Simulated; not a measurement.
# K2H4Pt: random displacements, part 2 of 2

This session takes K2H4Pt and sets out to see what random moves of the atoms cost.

DFT PBEsol, scalar-relativistic, plane waves, PAW. The steps go on from the part before.

## 8. Point rms move = 0.272 Å

input.yaml

```yaml
crystal:
  lattice:
    - [-3.1342960921, 2.869600277, 3.9828882279]
    - [3.1027505667, -3.1622561898, 4.1772784934]
    - [2.8626565933, 2.890616691, -4.2007633617]
  atoms:
    - { symbol: K, position: [0.2866326141, 0.7554575272, 0.4787687478] }
    - { symbol: K, position: [0.712615942, 0.2179034931, 0.4196155028] }
    - { symbol: H, position: [0.2054720322, 0.8039969389, 0.0163756655] }
    - { symbol: H, position: [0.1841117511, 0.2268389346, 0.3852985592] }
    - { symbol: H, position: [0.765431975, 0.1672041228, -0.032457948] }
    - { symbol: H, position: [0.8127098898, 0.7923472836, 0.6726368086] }
    - { symbol: Pt, position: [0.0330257958, 0.0362516998, 0.0597626642] }
basis:
  ecutwfc: 420
kpoints:
  mp_grid: { grid: [6, 6, 6] }
hamiltonian:
  xc: pbesol
scf:
  occupations: { method: gaussian, width: 0.05 }
output:
  forces: true
  stress: true
  eigenvalues: true
```

What it wrote (excerpt; [...] marks lines left out):

```text
[...]
SCF converged after 8 iterations
Free energy (F): -15478.873318 eV
[...]
E sigma→0 (E₀):  -15478.873318 eV
Fermi energy:    3.388233 eV
[...]
--- Forces (eV/Å), atoms counted from 1 ---
  atom   1  K     -0.05712823    -0.21972536    -0.42435373
  atom   2  K      0.29386006     0.43100531     0.22478925
  atom   3  H      1.29302317    -0.52241908     0.21928192
  atom   4  H      9.27247563     7.13394984     0.48515768
  atom   5  H     -0.33070354     1.34092115     0.55041624
  atom   6  H     -2.16907863    -1.82966931    -0.20663356
  atom   7  Pt    -8.30241285    -6.33405642    -0.84874263
[...]
--- Stress (GPa, compression-positive) ---
       10.763967      13.882980       0.833196
       13.882980       6.262898       1.652204
        0.833195       1.652204      -0.458356
  P = ⅓ Tr σ = 5.5228 GPa (55.228 kbar)
--- Band table (eV; the first three rows and the last of 112) ---
  k-point 0: bands = ["-94.1652", "-48.8527", "-48.4677", "-47.9805", "-26.6035", "-26.5718", "-10.3201", "-10.2102", "-10.1921", "-10.1388", "-10.1246", "-10.0738", "-3.9023", "-2.1570", "0.2639", "0.8665", "1.4552", "1.4756", "1.7519", "2.2092", "6.2510", "6.6187", "7.2445", "8.4792", [...]
[...]
```

It took 33 s on 2 threads of an Arm CPU, shared host; peak memory 0.59 GiB.

## 9. rms move = 0.550 Å

input.yaml

```yaml
crystal:
  lattice:
    - [-2.9045793991, 2.8234441575, 3.8902529583]
    - [2.7795963932, -2.7586562937, 3.7489732102]
    - [2.9398503531, 2.7939272477, -3.8420199861]
  atoms:
    - { symbol: K, position: [0.1260096478, 0.7099431222, 0.4459641084] }
    - { symbol: K, position: [0.8026211682, 0.1595820992, 0.4625060306] }
    - { symbol: H, position: [0.188302776, 0.7279119762, -0.0720233598] }
    - { symbol: H, position: [0.1970559143, 0.3565766521, 0.4796499666] }
    - { symbol: H, position: [0.8845323295, 0.3376023064, 0.1209631185] }
    - { symbol: H, position: [0.7810745976, 0.7699625855, 0.5372927688] }
    - { symbol: Pt, position: [0.0204035666, -0.0615787416, 0.0256473668] }
basis:
  ecutwfc: 420
kpoints:
  mp_grid: { grid: [6, 6, 6] }
hamiltonian:
  xc: pbesol
scf:
  occupations: { method: gaussian, width: 0.05 }
output:
  forces: true
  stress: true
  eigenvalues: true
```

What it wrote (excerpt; [...] marks lines left out):

```text
Warning: RAYON_NUM_THREADS=2 ignored (pool sized by the plan → 2); use --threads N
[...]
Pseudopotentials: kind: paw
Pseudopotential: K, paw, valence charge 9, recommended cutoff 420 eV (normal), K.paw
Pseudopotential: H, paw, valence charge 1, recommended cutoff 420 eV (normal), H.paw
Pseudopotential: Pt, paw, valence charge 18, recommended cutoff 420 eV (normal), Pt.paw
Functional definition: PBEsol
[...]
Crystal: 7 atoms, lattice volume = 122.671 Å³
Basis set: ecut = 420 eV, 2407 PW (Γ), exchange–correlation on 80×80×80 points (8 copies of the dense FFT grid, shifted against one another)
Bands: 27, of which v1, the nominal top of the filled ones, is band 20 counted from 1 (19 counted from 0)
Symmetry: 1 space group operations
Space group: P1 (ITA 1), of the structure as read, at distance tolerance 5.0e-5 Å
k-points: 112 of 216 (time reversal used)
[...]
SCF iter   8: F=-15475.840600 eV  HF=-15475.840600 eV  |F-HF|=2.67e-8  |Δ(HF+E_count)|=   4.12e-7  Δρ=3.47e-6  dr2=2.49e-8  ethr=2.50e-10  ⟨swp⟩=8.3  Hψ=12796  notcnv=0
[...]
SCF converged after 8 iterations
Free energy (F): -15475.840600 eV
[...]
E sigma→0 (E₀):  -15475.840600 eV
Fermi energy:    4.292836 eV
[...]
--- Forces (eV/Å), atoms counted from 1 ---
  atom   1  K      1.87262557     0.98137251     3.10887579
  atom   2  K      1.02426965    -0.67568161    -0.60092573
  atom   3  H      0.21346234     0.64569241    -0.64079408
  atom   4  H     -2.87077028     0.90001728    -1.08105651
  atom   5  H     -3.58485767    -0.10045675    -2.70652534
  atom   6  H      1.45921083     1.79854033    -1.54684041
  atom   7  Pt     1.88608446    -3.54942977     3.46715777
[...]
--- Stress (GPa, compression-positive) ---
       -3.931649      -2.391344       0.657959
       -2.391343      -0.517195       0.539831
        0.657957       0.539828       6.303362
  P = ⅓ Tr σ = 0.6182 GPa (6.182 kbar)
--- Band table (eV; the first three rows and the last of 112) ---
[... band rows left out ...]
[...]
```

Run time: 30 s. Hardware: 2 threads of an Arm CPU, shared host; peak memory 0.55 GiB.

## 10. At rms move = 0.105 Å

input.yaml

```yaml
crystal:
  lattice:
    - [-2.7858961825, 2.8185750977, 3.9533041592]
    - [2.6515974883, -2.597043807, 3.6883974813]
    - [2.9274848392, 2.7386324637, -3.7883795583]
  atoms:
    - { symbol: K, position: [0.2550570746, 0.7482977525, 0.4958627416] }
    - { symbol: K, position: [0.7503574565, 0.2492337481, 0.4882184795] }
    - { symbol: H, position: [0.1902261032, 0.7654703551, -0.0206614457] }
    - { symbol: H, position: [0.1977090541, 0.2168358921, 0.4109164342] }
    - { symbol: H, position: [0.7982906594, 0.2313691874, 0.0262065547] }
    - { symbol: H, position: [0.8006308021, 0.78534089, 0.6067034359] }
    - { symbol: Pt, position: [0.0077288501, 0.0034521749, -0.0072462003] }
basis:
  ecutwfc: 420
kpoints:
  mp_grid: { grid: [6, 6, 6] }
hamiltonian:
  xc: pbesol
scf:
  occupations: { method: gaussian, width: 0.05 }
output:
  forces: true
  stress: true
  eigenvalues: true
```

What it wrote (excerpt; [...] marks lines left out):

```text
[...]
SCF converged after 7 iterations
Free energy (F): -15481.045478 eV
[...]
E sigma→0 (E₀):  -15481.045478 eV
Fermi energy:    4.320625 eV
[...]
--- Forces (eV/Å), atoms counted from 1 ---
  atom   1  K      0.14763579     0.05388058     0.07255923
  atom   2  K     -0.08183108    -0.02099688    -0.16425791
  atom   3  H     -0.28223432     0.36958842     0.29550067
  atom   4  H     -0.41277623    -0.00151999     0.22000979
  atom   5  H     -0.48240885    -0.01972181     0.24645578
  atom   6  H     -0.75173771    -0.91635195     0.20963004
  atom   7  Pt     1.86338129     0.53514298    -0.87981105
[...]
--- Stress (GPa, compression-positive) ---
        1.599633       0.384478       0.894044
        0.384477       2.869156      -0.518041
        0.894043      -0.518041       0.989522
  P = ⅓ Tr σ = 1.8194 GPa (18.194 kbar)
--- Band table (eV; the first three rows and the last of 112) ---
  k-point 0: bands = ["-93.0580", "-47.5031", "-47.4015", "-46.8866", "-25.0989", "-25.0450", "-8.8166", "-8.7693", "-8.7368", "-8.6238", "-8.6005", "-8.5386", "-2.1626", "-1.1558", "1.8175", "2.1621", "2.2203", "2.5803", "2.7581", "2.8811", "7.6660", "8.4042", "8.6208", "9.8418", [...]
[...]
```

Wall time 26 s (2 threads of an Arm CPU, shared host); peak memory 0.53 GiB.

## 11. Point rms move = 0.227 Å

input.yaml

```yaml
crystal:
  lattice:
    - [-3.109453642, 2.9613217075, 4.0180655811]
    - [2.8486706632, -2.9259156055, 3.7975600905]
    - [2.9510906228, 2.7675525863, -3.9917066084]
  atoms:
    - { symbol: K, position: [0.2179111536, 0.7540795201, 0.4852088679] }
    - { symbol: K, position: [0.7345996951, 0.2571928058, 0.5284727478] }
    - { symbol: H, position: [0.1619017324, 0.7619497763, -0.0121159867] }
    - { symbol: H, position: [0.2598162168, 0.2211930427, 0.4360779624] }
    - { symbol: H, position: [0.8210933973, 0.1912450198, -0.0426040613] }
    - { symbol: H, position: [0.7714164748, 0.8066797912, 0.5703956031] }
    - { symbol: Pt, position: [0.0332613301, 0.0076600441, 0.0345648668] }
basis:
  ecutwfc: 420
kpoints:
  mp_grid: { grid: [6, 6, 6] }
hamiltonian:
  xc: pbesol
scf:
  occupations: { method: gaussian, width: 0.05 }
output:
  forces: true
  stress: true
  eigenvalues: true
```

What it wrote (excerpt; [...] marks lines left out):

```text
Warning: RAYON_NUM_THREADS=2 ignored (pool sized by the plan → 2); use --threads N
[...]
Pseudopotentials: kind: paw
Pseudopotential: K, paw, valence charge 9, recommended cutoff 420 eV (normal), K.paw
Pseudopotential: H, paw, valence charge 1, recommended cutoff 420 eV (normal), H.paw
Pseudopotential: Pt, paw, valence charge 18, recommended cutoff 420 eV (normal), Pt.paw
Functional definition: PBEsol
[...]
Crystal: 7 atoms, lattice volume = 129.597 Å³
Basis set: ecut = 420 eV, 2529 PW (Γ), exchange–correlation on 80×80×80 points (8 copies of the dense FFT grid, shifted against one another)
Bands: 27, of which v1, the nominal top of the filled ones, is band 20 counted from 1 (19 counted from 0)
Symmetry: 1 space group operations
Space group: P1 (ITA 1), of the structure as read, at distance tolerance 5.1e-5 Å
k-points: 112 of 216 (time reversal used)
[...]
SCF iter   7: F=-15480.643014 eV  HF=-15480.643014 eV  |F-HF|=1.66e-8  |Δ(HF+E_count)|=   3.78e-7  Δρ=2.93e-6  dr2=1.49e-8  ethr=2.50e-10  ⟨swp⟩=8.6  Hψ=13265  notcnv=0
[...]
SCF converged after 7 iterations
Free energy (F): -15480.643014 eV
[...]
E sigma→0 (E₀):  -15480.643014 eV
Fermi energy:    3.735540 eV
[...]
--- Forces (eV/Å), atoms counted from 1 ---
  atom   1  K      0.13300467     0.29433193    -0.08475566
  atom   2  K     -0.33135517    -0.13297607     0.36986223
  atom   3  H     -0.37057616     0.84872447     0.14243700
  atom   4  H      0.35998006     0.23126122    -0.21872750
  atom   5  H      0.49155200     0.71090027    -0.17000699
  atom   6  H      0.61139652     1.44031823    -0.24083586
  atom   7  Pt    -0.89397805    -3.39256841     0.20200817
[...]
--- Stress (GPa, compression-positive) ---
        0.652574      -1.557462       0.761583
       -1.557461      -1.341279      -0.345843
        0.761583      -0.345844       0.477205
  P = ⅓ Tr σ = -0.0705 GPa (-0.705 kbar)
--- Band table (eV; the first three rows and the last of 112) ---
[... band rows left out ...]
[...]
```

Run time: 29 s. Hardware: 2 threads of an Arm CPU, shared host; peak memory 0.56 GiB.

## 12. Results of the scan

Collected from the runs (energy zero: the undisturbed cell):

```csv
rms move (Å),ΔE (meV/atom),largest force (eV/Å),shortest distance (Å),pressure (GPa),gap on the mesh (eV)
0.000,0.0,0.05,1.65,-0.2,2.59
0.072,102.1,2.17,1.62,-4.3,2.58
0.081,38.7,1.90,1.55,3.3,2.35
0.098,22.8,1.43,1.59,-0.6,2.44
0.105,30.9,2.13,1.57,1.8,2.49
0.227,88.4,3.51,1.59,-0.1,2.51
0.272,341.2,11.71,1.30,5.5,2.10
0.550,774.4,5.31,1.59,0.6,0.77
```

## 13. Results

The summary covers parts 1 to 2.

```
      quantity                                     value
costliest cell  774.4 meV/atom at an rms move of 0.550 Å
```

The cost runs from 22.8 to 774.4 meV/atom. Energy over the square of the rms move lies between 1.7 and 19.6 eV/Å² per atom; a harmonic solid under isotropic random moves would keep it roughly constant, while strain and close contacts change it. The gap on the mesh stays between 0.77 and 2.59 eV. These runs have no spin-orbit coupling; with Pt it would split and shift bands.
